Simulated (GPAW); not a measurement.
A run of GPAW 26.7.0 is set up as follows.

run.py

```python
from ase import Atoms
from ase.filters import FrechetCellFilter
from ase.io import write
from ase.optimize import BFGS
from ase.units import GPa
from gpaw import GPAW, PW, setup_paths

setup_paths.insert(0, '.')

atoms = Atoms(['Sb', 'Sb', 'Sb', 'In'],
              cell=[[0.0, 3.794555, 3.794555],
                    [3.794555, 0.0, 3.794555],
                    [3.794555, 3.794555, 0.0]],
              scaled_positions=[[0.5, 0.5, 0.5],
                                [0.75, 0.75, 0.75],
                                [0.25, 0.25, 0.25],
                                [0.0, 0.0, 0.0]],
              pbc=True)

calc = GPAW(mode=PW(600),
            xc='PBEsol',
            kpts={'size': (5, 5, 5), 'gamma': True},
            occupations={'name': 'fermi-dirac', 'width': 0.05},
            nbands=45,
            convergence={'density': 1e-05, 'forces': 0.0001},
            maxiter=150,
            txt='gpaw.txt')
atoms.calc = calc
opt = BFGS(FrechetCellFilter(atoms, scalar_pressure=10 * GPa), trajectory='relax.traj', logfile='-')
done = opt.run(fmax=0.02, steps=60)
calc.write('gs.gpw')
write('result.traj', atoms)
print('Converged:', done)
print('Cell:', atoms.cell.cellpar().round(4))
print('Volume:', round(atoms.get_volume(), 4))
print(atoms.get_scaled_positions().round(5))
```

Potentials or basis: PAW data sets generated in the run's folder for this functional, pw.

Run with:

```console
$ gpaw-setup -f PBEsol In Sb
$ OMP_NUM_THREADS=1 python run.py
```

Question: Estimate the space group after relaxing (to 0.05 Å).

Answer: Fm-3m (No. 225).

Question: Predict the relaxed cell.

Answer: a = 5.054 Å, b = 5.054 Å, c = 5.054 Å, α = 60.00°, β = 60.00°, γ = 60.00°.

Step by step:
```csv
step,energy change (eV),largest force (eV/Å),pressure (GPa),volume (Å³)
1,0.0000,0.0000,-3.33,109.27
2,-0.0477,0.0000,-2.22,106.64
3,0.2107,0.0000,9.52,91.79
4,0.2405,0.0000,10.09,91.31
```

Caveat: the real-space grid changes only in steps as the cell moves; the volume moved by over 15 % at a fixed basis, so the end points are rough. Spin-orbit coupling is left out, which matters for the levels of Sb.

Timing: the PBEsol cell relaxation behind this (4 atoms in its input) took 1.8 min (wall time) on one thread of Arm Neoverse V2. The host was shared with other jobs, which can slow a run.
